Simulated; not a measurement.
# AlPt: properties at the relaxed cell, part 2 of 2

Aim: for AlPt, relax it again with other functionals.

DFT PBE, scalar-relativistic, plane waves, PAW. The steps go on from the part before. Steps at another level of theory say so in their titles or inputs.

## 3. Relaxing with PBE+D3(BJ)

File input.yaml:

```yaml
crystal:
  lattice:
    - [3.0903019325, 0.0, 0.0]
    - [0.0, 3.0903019325, 0.0]
    - [0.0, 0.0, 3.0903019325]
  atoms:
    - { symbol: Al, position: [0.0, 0.0, 0.0] }
    - { symbol: Pt, position: [0.5, 0.5, 0.5] }
basis:
  ecutwfc: 420
kpoints:
  mp_grid: { grid: [14, 14, 14] }
hamiltonian:
  xc: pbe
  dispersion: d3bj
scf:
  occupations: { method: gaussian, width: 0.1 }
output:
  forces: true
  stress: true
  eigenvalues: true
relax:
  adjacent_minimum: "off"
  f_tol: 0.005
  max_steps: 50
  cell: { stress_tol: 0.05 }
```

The run is started by

```bash
$ dft run input.yaml --threads 1 --pin off --max-ram 2560MiB --backend cpu --events-out ev --progress --plain --runs-dir out
```

The log of the run:

```text
Warning: RAYON_NUM_THREADS=1 ignored (pool sized by the plan → 1); use --threads N
Engine: dft, x86_64-unknown-linux-gnu
Pseudopotentials: kind: paw
Pseudopotential: Al, paw, valence charge 3, recommended cutoff 420 eV (normal), Al.paw
Pseudopotential: Pt, paw, valence charge 18, recommended cutoff 420 eV (normal), Pt.paw
Functional definition: PBE
  parameter kappa = 0.804
  parameter beta = 0.06672455060314922
  exchange = pbe_x(kappa = kappa, mu = beta*pi^2/3)
  correlation = pbe_c(beta = beta)
Crystal: 2 atoms, lattice volume = 29.512 Å³
Basis set: ecut = 420 eV, 587 PW (Γ), exchange–correlation on 48×48×48 points (8 copies of the dense FFT grid, shifted against one another)
Bands: 15, of which v1, the nominal top of the filled ones, is band 11 counted from 1 (10 counted from 0)
Symmetry: 48 space group operations
Space group: Pm-3m (ITA 221), of the structure as read, at distance tolerance 3.1e-5 Å
k-points: 120 of 2744
Non-local potential: Al, projectors of the file, l = 0: 2, l = 1: 2, l = 2: 1
Non-local potential: Pt, projectors of the file, l = 0: 3, l = 1: 2, l = 2: 2, l = 3: 1
PAW form: soft (Blöchl's): semilocal exchange-correlation on the pseudo side does not see the compensation charge
PAW one-centre angular grid: Al, 110 points (default); XC on 64 Gauss nodes
PAW one-centre angular grid: Pt, 590 points (default); XC on 64 Gauss nodes
Initial density: superposition of atomic densities (neutral atoms: chi_scale 0, normalization atom), corrected by the library's trained network
Initial wavefunctions: pseudopotential atomic-orbital guess
Functional: x = pbe(κ = 0.804, μ = 0.2195149727645171), c = pbe(β = 0.06672455060314922)
SCF iter   1: F=—  HF=-13063.484196 eV  |F-HF|=—  |Δ(HF+E_count)|=         —  Δρ=1.75e-3  dr2=8.38e-4  ethr=1.77e-3  ⟨swp⟩=5.0  Hψ=8711  notcnv=0
preconditioner: auto → none  [metal: Δε(μ)=0.079 eV  Ē_g=10.261 eV  σ=0.100 eV  W_gap=0.42  n_scr=6 (ndim 8)  ℏωp=24.6 eV  f_vac=0.000  D(μ)=0.80/eV (n_scr^D=6)  sad-step TF]
SCF iter   2: F=—  HF=-13063.485127 eV  |F-HF|=—  |Δ(HF+E_count)|=   9.30e-4  Δρ=1.12e-3  dr2=4.31e-4  ethr=3.99e-6  ⟨swp⟩=2.0  Hψ=3449  notcnv=0
SCF iter   3: F=—  HF=-13063.485132 eV  |F-HF|=—  |Δ(HF+E_count)|=   5.44e-6  Δρ=1.78e-4  dr2=1.10e-5  ethr=2.05e-6  ⟨swp⟩=2.3  Hψ=2409  notcnv=0
SCF iter   4: F=—  HF=-13063.485089 eV  |F-HF|=—  |Δ(HF+E_count)|=   4.30e-5  Δρ=3.79e-5  dr2=2.76e-7  ethr=5.24e-8  ⟨swp⟩=2.4  Hψ=2505  notcnv=0
iter 5 did not close the SCF: its close was put off for the readings that it lacked (scf_convergence_deferred on its scf_iter line)
SCF iter   5: F=-13063.485089 eV  HF=-13063.485089 eV  |F-HF|=3.21e-8  |Δ(HF+E_count)|=   4.61e-8  Δρ=1.53e-5  dr2=4.94e-8  ethr=1.32e-9  ⟨swp⟩=2.0  Hψ=2912  notcnv=0
SCF iter   6: F=-13063.485089 eV  HF=-13063.485089 eV  |F-HF|=4.08e-9  |Δ(HF+E_count)|=   2.81e-9  Δρ=5.81e-6  dr2=6.87e-9  ethr=2.35e-10  ⟨swp⟩=3.0  Hψ=6020  notcnv=0
SCF 1 converged in 6 iterations: F = -13063.485089 eV  dr2 = 6.87e-9
relax step   1: F+E_penalty+E_count = -13063.48508907 eV  Δ(F+E_penalty+E_count) = +0.000e0 eV  max|allowed force component| = 6.741e-29 eV/Å  Δτ_max = 0.0000 Å  P = -6.400 GPa  Ω = 29.512 Å³  (6 SCF iters, dr2 threshold 1.00e-7 eV, accepted)
Crystal: 2 atoms, lattice volume = 27.833 Å³
Basis set: ecut = 420 eV, 515 PW (Γ), exchange–correlation on 48×48×48 points (8 copies of the dense FFT grid, shifted against one another)
Initial density: handed on by an earlier stage of this run
Initial wavefunctions: those handed on with the density
iter 1 solved again at ethr=8.01e-5 eV; its pass at ethr=3.10e-3 eV (dr2=1.68e-2 eV) is discarded
SCF iter   1: F=—  HF=-13063.500549 eV  |F-HF|=—  |Δ(HF+E_count)|=         —  Δρ=6.56e-3  dr2=1.70e-2  ethr=8.01e-5  ⟨swp⟩=1.0  Hψ=11044  notcnv=0
preconditioner: auto → none  [metal: Δε(μ)=0.085 eV  Ē_g=10.735 eV  σ=0.100 eV  W_gap=0.44  n_scr=6 (ndim 8)  ℏωp=25.4 eV  f_vac=0.000  D(μ)=0.88/eV (n_scr^D=6)]
SCF iter   2: F=—  HF=-13063.496182 eV  |F-HF|=—  |Δ(HF+E_count)|=   4.37e-3  Δρ=2.37e-3  dr2=1.56e-3  ethr=8.01e-5  ⟨swp⟩=2.1  Hψ=2402  notcnv=0
SCF iter   3: F=—  HF=-13063.495647 eV  |F-HF|=—  |Δ(HF+E_count)|=   5.35e-4  Δρ=4.33e-4  dr2=4.80e-5  ethr=7.44e-6  ⟨swp⟩=2.1  Hψ=2432  notcnv=0
SCF iter   4: F=—  HF=-13063.495614 eV  |F-HF|=—  |Δ(HF+E_count)|=   3.30e-5  Δρ=4.93e-5  dr2=1.78e-7  ethr=2.29e-7  ⟨swp⟩=2.4  Hψ=2558  notcnv=0
iter 5 did not close the SCF: its close was put off for the readings that it lacked (scf_convergence_deferred on its scf_iter line)
SCF iter   5: F=-13063.495614 eV  HF=-13063.495614 eV  |F-HF|=8.73e-11  |Δ(HF+E_count)|=   2.57e-7  Δρ=1.90e-6  dr2=3.77e-10  ethr=8.45e-10  ⟨swp⟩=2.6  Hψ=3062  notcnv=0
SCF iter   6: F=-13063.495614 eV  HF=-13063.495614 eV  |F-HF|=5.46e-12  |Δ(HF+E_count)|=  8.55e-11  Δρ=1.50e-7  dr2=2.26e-12  ethr=1.80e-12  ⟨swp⟩=1.0  Hψ=5013  notcnv=0
SCF 2 converged in 6 iterations: F = -13063.495614 eV  dr2 = 2.26e-12
relax step   2: F+E_penalty+E_count = -13063.49561436 eV  Δ(F+E_penalty+E_count) = -1.053e-2 eV  max|allowed force component| = 6.385e-30 eV/Å  Δτ_max = 0.0000 Å  P = +5.178 GPa  Ω = 27.833 Å³  energy of the carried Pulay correction = +7.196e-4 eV  (6 SCF iters, dr2 threshold 2.00e-7 eV, accepted)
Crystal: 2 atoms, lattice volume = 28.560 Å³
iter 1 solved again at ethr=1.45e-5 eV; its pass at ethr=3.10e-3 eV (dr2=3.04e-3 eV) is discarded
SCF iter   1: F=—  HF=-13063.507044 eV  |F-HF|=—  |Δ(HF+E_count)|=         —  Δρ=2.90e-3  dr2=3.47e-3  ethr=1.45e-5  ⟨swp⟩=1.2  Hψ=11042  notcnv=0
preconditioner: auto → none  [metal: Δε(μ)=0.057 eV  Ē_g=10.571 eV  σ=0.100 eV  W_gap=0.31  n_scr=6 (ndim 8)  ℏωp=25.1 eV  f_vac=0.000  D(μ)=0.82/eV (n_scr^D=6)]
SCF iter   2: F=—  HF=-13063.506166 eV  |F-HF|=—  |Δ(HF+E_count)|=   8.78e-4  Δρ=1.06e-3  dr2=3.27e-4  ethr=1.45e-5  ⟨swp⟩=2.2  Hψ=2389  notcnv=0
SCF iter   3: F=—  HF=-13063.506055 eV  |F-HF|=—  |Δ(HF+E_count)|=   1.11e-4  Δρ=1.89e-4  dr2=9.89e-6  ethr=1.56e-6  ⟨swp⟩=2.1  Hψ=2397  notcnv=0
SCF iter   4: F=—  HF=-13063.506026 eV  |F-HF|=—  |Δ(HF+E_count)|=   2.83e-5  Δρ=2.29e-5  dr2=4.00e-8  ethr=4.71e-8  ⟨swp⟩=2.4  Hψ=2520  notcnv=0
iter 5 did not close the SCF: its close was put off for the readings that it lacked (scf_convergence_deferred on its scf_iter line)
SCF iter   5: F=-13063.506027 eV  HF=-13063.506027 eV  |F-HF|=1.09e-11  |Δ(HF+E_count)|=   5.92e-8  Δρ=1.42e-6  dr2=1.40e-10  ethr=1.90e-10  ⟨swp⟩=2.7  Hψ=3139  notcnv=0
SCF iter   6: F=-13063.506027 eV  HF=-13063.506027 eV  |F-HF|=0.00e0  |Δ(HF+E_count)|=  2.55e-11  Δρ=1.13e-7  dr2=1.66e-12  ethr=1.00e-12  ⟨swp⟩=1.0  Hψ=5358  notcnv=0
SCF 3 converged in 6 iterations: F = -13063.506027 eV  dr2 = 1.66e-12
relax step   3: F+E_penalty+E_count = -13063.50602654 eV  Δ(F+E_penalty+E_count) = -1.041e-2 eV  max|allowed force component| = 4.260e-29 eV/Å  Δτ_max = 0.0000 Å  P = -0.314 GPa  Ω = 28.560 Å³  energy of the carried Pulay correction = +4.031e-4 eV  (6 SCF iters, dr2 threshold 2.00e-7 eV, accepted)
Crystal: 2 atoms, lattice volume = 28.515 Å³
iter 1 solved again at ethr=5.41e-8 eV; its pass at ethr=3.10e-3 eV (dr2=1.14e-5 eV) is discarded
SCF iter   1: F=—  HF=-13063.506120 eV  |F-HF|=—  |Δ(HF+E_count)|=         —  Δρ=1.75e-4  dr2=1.27e-5  ethr=5.41e-8  ⟨swp⟩=2.0  Hψ=10626  notcnv=0
preconditioner: auto → none  [metal: Δε(μ)=0.060 eV  Ē_g=10.560 eV  σ=0.100 eV  W_gap=0.33  n_scr=6 (ndim 8)  ℏωp=25.1 eV  f_vac=0.000  D(μ)=0.84/eV (n_scr^D=6)]
SCF iter   2: F=—  HF=-13063.506090 eV  |F-HF|=—  |Δ(HF+E_count)|=   3.07e-5  Δρ=6.33e-5  dr2=1.13e-6  ethr=5.41e-8  ⟨swp⟩=2.4  Hψ=2466  notcnv=0
iter 3 did not close the SCF: its close was put off for the readings that it lacked (scf_convergence_deferred on its scf_iter line)
SCF iter   3: F=-13063.506089 eV  HF=-13063.506089 eV  |F-HF|=3.19e-8  |Δ(HF+E_count)|=   3.91e-7  Δρ=1.22e-5  dr2=4.41e-8  ethr=5.40e-9  ⟨swp⟩=2.0  Hψ=2336  notcnv=0
iter 4 did not close the SCF: its close was put off for the readings that it lacked (scf_convergence_deferred on its scf_iter line)
SCF iter   4: F=-13063.506089 eV  HF=-13063.506089 eV  |F-HF|=1.42e-10  |Δ(HF+E_count)|=   1.07e-8  Δρ=1.40e-6  dr2=1.50e-10  ethr=2.10e-10  ⟨swp⟩=2.4  Hψ=2468  notcnv=0
iter 5 did not close the SCF: its close was put off for the readings that it lacked (scf_convergence_deferred on its scf_iter line)
SCF iter   5: F=-13063.506089 eV  HF=-13063.506089 eV  |F-HF|=3.64e-12  |Δ(HF+E_count)|=  2.29e-10  Δρ=1.05e-7  dr2=1.23e-12  ethr=1.00e-12  ⟨swp⟩=2.5  Hψ=3030  notcnv=0
SCF iter   6: F=-13063.506089 eV  HF=-13063.506089 eV  |F-HF|=3.64e-12  |Δ(HF+E_count)|=  3.64e-12  Δρ=6.70e-9  dr2=6.75e-15  ethr=1.00e-12  ⟨swp⟩=1.0  Hψ=4080  notcnv=0
SCF 4 converged in 6 iterations: F = -13063.506089 eV  dr2 = 6.75e-15
relax step   4: F+E_penalty+E_count = -13063.50608939 eV  Δ(F+E_penalty+E_count) = -6.284e-5 eV  max|allowed force component| = 5.555e-29 eV/Å  Δτ_max = 0.0000 Å  P = -0.002 GPa  Ω = 28.515 Å³  energy of the carried Pulay correction = +4.221e-4 eV  (6 SCF iters, dr2 threshold 2.00e-7 eV, accepted)
Initial wavefunctions: pseudopotential atomic-orbital guess (no wavefunctions were taken with the density)
iter 1 solved again at ethr=3.38e-9 eV; its pass at ethr=3.10e-3 eV (dr2=7.11e-7 eV) is discarded
SCF iter   1: F=—  HF=-13063.505709 eV  |F-HF|=—  |Δ(HF+E_count)|=         —  Δρ=7.74e-5  dr2=2.84e-7  ethr=3.38e-9  ⟨swp⟩=4.1  Hψ=14544  notcnv=0
preconditioner: auto → none  [metal: Δε(μ)=0.060 eV  Ē_g=10.562 eV  σ=0.100 eV  W_gap=0.33  n_scr=6 (ndim 8)  ℏωp=25.1 eV  f_vac=0.000  D(μ)=0.84/eV (n_scr^D=6)]
SCF iter   2: F=—  HF=-13063.505682 eV  |F-HF|=—  |Δ(HF+E_count)|=   2.74e-5  Δρ=3.56e-5  dr2=5.18e-8  ethr=1.35e-9  ⟨swp⟩=2.2  Hψ=3059  notcnv=0
SCF iter   3: F=—  HF=-13063.505682 eV  |F-HF|=—  |Δ(HF+E_count)|=   4.61e-8  Δρ=4.54e-6  dr2=1.07e-9  ethr=2.47e-10  ⟨swp⟩=3.0  Hψ=3059  notcnv=0
SCF iter   4: F=—  HF=-13063.505682 eV  |F-HF|=—  |Δ(HF+E_count)|=   1.66e-9  Δρ=8.76e-7  dr2=4.79e-11  ethr=5.11e-12  ⟨swp⟩=2.0  Hψ=3057  notcnv=0
iter 5 did not close the SCF: its close was put off for the readings that it lacked (scf_convergence_deferred on its scf_iter line)
SCF iter   5: F=-13063.505682 eV  HF=-13063.505682 eV  |F-HF|=5.46e-12  |Δ(HF+E_count)|=  8.55e-11  Δρ=2.61e-8  dr2=8.55e-14  ethr=1.00e-12  ⟨swp⟩=1.0  Hψ=1800  notcnv=0
SCF iter   6: F=-13063.505682 eV  HF=-13063.505682 eV  |F-HF|=3.64e-12  |Δ(HF+E_count)|=  7.28e-12  Δρ=6.99e-9  dr2=7.52e-15  ethr=1.00e-12  ⟨swp⟩=3.0  Hψ=5972  notcnv=0
SCF 5 converged in 6 iterations: F = -13063.505682 eV  dr2 = 7.52e-15
relax step   5: F+E_penalty+E_count = -13063.50568203 eV  Δ(F+E_penalty+E_count) = +4.074e-4 eV  max|allowed force component| = 7.354e-30 eV/Å  Δτ_max = 0.0000 Å  P = -0.008 GPa  Ω = 28.515 Å³  stress off target by 7.65e-3 GPa  SCF on the basis re-selected at this cell (its energy is not comparable with the rows above)  (6 SCF iters)
basis re-selected at this cell: Δ(F+E_penalty+E_count) = +4.074e-4 eV, ΔP = -0.005 GPa vs the last step (what re-selecting the basis moved, of the pressure what is left beyond the Pulay correction that the steps carried, after the strain that the cell walked since its last selection, with what the two solves' SCF thresholds leave and, on support functions, any second-order correction that the steps lacked; it is no measure of the basis error at this ecutwfc). This SCF's stress stands 7.65e-3 GPa from its target on what of the cell is left free (relax.cell.stress_tol is 5.00e-2 GPa) and its largest allowed force component is 7.35e-30 eV/Å (relax.f_tol is 5.00e-3 eV/Å): within both
SCF converged after 6 iterations
Free energy (F): -13063.505682 eV
Harris-Foulkes:  -13063.505682 eV  (|F-HF|=3.64e-12)
Internal energy: -13063.501471 eV  (E = F + TS)
E sigma→0 (E₀):  -13063.503577 eV
Entropy (-TS):   -0.004211 eV (-2.105 meV/atom)
Fermi energy:    17.706845 eV
--- Per-component energies (eV) ---
  E_band       = -206.339909
  E_kinetic    = 666.389451
  E_local      = -2108.620696  (includes V_loc(G=0)·N_el)
  E_nonlocal   = 208.729334
  E_hartree    = 827.771006
  E_xc         = -304.186574
  E_vxc        = -335.394082  (∫ρ·V_xc dr)
  E_paw        = -9921.698163  (= ΣΔE_a)
  E_vpaw       = -292.986122  (= ΣTr[D̂ρ^β])
  E_aug_tail   = 0.000198  (compensation charges beyond the density's cutoff)
  E_ewald      = -2430.716966
  E_disp       = -1.169061  (pairwise vdW)
  E_smearing   = -0.004211  (= −TS)
  E_closure    = -0.000000  (closes the sum)
  Σ components = -13063.505682   (vs F -13063.505682, Δ=0.00e0)
--- Forces (eV/Å), atoms counted from 1 ---
  atom   1  Al     0.00000000     0.00000000    -0.00000000
  atom   2  Pt    -0.00000000     0.00000000     0.00000000
  max |Σ_I F_I| component: 1.47e-29 eV/Å
--- Stress (GPa, compression-positive) ---
       -0.007651       0.000000       0.000000
        0.000000      -0.007651       0.000000
        0.000000       0.000000      -0.007651
  P = ⅓ Tr σ = -0.0077 GPa (-0.077 kbar)
--- Band table (eV; the first three rows and the last of 120) ---
  k-point 0: bands = ["-81.2702", "-35.4966", "-35.4966", "-35.4966", "5.8283", "11.8447", "11.8447", "14.9806", "14.9806", "14.9806", "21.6278", "21.6278", "21.6278", "26.8115", "26.8115"]
  k-point 1: bands = ["-81.2701", "-35.5010", "-35.4963", "-35.4963", "5.9248", "11.8724", "11.8817", "14.8828", "14.8828", "14.9906", "21.0541", "21.8049", "21.8049", "26.6190", "27.0935"]
  k-point 2: bands = ["-81.2697", "-35.5133", "-35.4953", "-35.4953", "6.2101", "11.9512", "11.9700", "14.6282", "14.6282", "15.0189", "19.8622", "22.2967", "22.2967", "26.1139", "27.3510"]
  k-point 119: bands = ["-81.2624", "-35.5677", "-35.5677", "-35.5677", "11.0078", "11.0078", "11.0078", "16.3511", "16.3511", "18.4306", "19.4570", "19.4570", "19.4570", "22.7998", "23.9232"]
--- Relaxed structure (4 steps of the walk, 4 accepted, 1 SCFs on fresh bases) ---
  F+E_penalty+E_count = -13063.50568203 eV   max|allowed force component| = 7.354e-30 eV/Å   (the final SCF, on the basis selected at the relaxed cell)
  cell:  # Å, volume = 28.5155 Å³
    - [3.055109714739969, -8.546314128218359e-34, -4.413589455887416e-34]
    - [-5.9784075357020435e-34, 3.0551097147399684, -1.925929944387236e-34]
    - [-4.413589455887416e-34, -1.925929944387236e-34, 3.055109714739969]
  atoms:
    - { symbol: Al, position: [-8.828913207005427e-35, 3.2459239731657925e-36, 2.596739178533578e-36] }
    - { symbol: Pt, position: [0.49999999999999994, 0.5, 0.49999999999999994] }
```

Run time: 12 s. Hardware: 1 thread of Intel Xeon at 2.60GHz (Ice Lake), shared host; peak memory 0.41 GiB.

The steps of the relaxation:

| step | energy from step 1 (eV/cell) | largest force component (eV/Å) | pressure (GPa) | volume (Å³) |
| --- | --- | --- | --- | --- |
| 1 | 0.0000 | 0.0000 | -6.40 | 29.51 |
| 2 | -0.0105 | 0.0000 | 5.18 | 27.83 |
| 3 | -0.0209 | 0.0000 | -0.31 | 28.56 |
| 4 | -0.0210 | 0.0000 | 0.00 | 28.52 |
| 5 | -0.0206 | 0.0000 | -0.01 | 28.52 |

Step 1 is the start. Step 5 repeats the geometry before it on a plane-wave basis chosen anew for that cell, so its energy need not be comparable with the rows above.

|  | before | after | change |
| --- | --- | --- | --- |
| a (Å) | 3.090 | 3.055 | -1.1 % |
| b (Å) | 3.090 | 3.055 | -1.1 % |
| c (Å) | 3.090 | 3.055 | -1.1 % |
| volume (Å³/atom) | 14.76 | 14.26 | -3.4 % |
| shortest distance (Å) | 2.676 | 2.646 | -1.1 % |
| space group (0.01 Å) | Pm-3m | Pm-3m | same |

The run keeps the 48 symmetry operations of the start, so it could not have lowered the symmetry.

## 4. Relaxed cells side by side

Lengths are those of the vectors of the cell that was run.

```tsv
functional	a (Å)	b (Å)	c (Å)	volume (Å³/atom)	against the listed cell	gap on the mesh (eV)
PBE	3.090	3.090	3.090	14.76	-0.1 %	0.00
PBEsol	3.060	3.060	3.060	14.33	-3.0 %	0.00
PBE+D3(BJ)	3.055	3.055	3.055	14.26	-3.5 %	0.00
```

## 5. Reading

The summary covers parts 1 to 2.

The volumes rise in the order PBE+D3(BJ), PBEsol, PBE, over 3.5 %. The runs treat Pt without spin-orbit coupling.
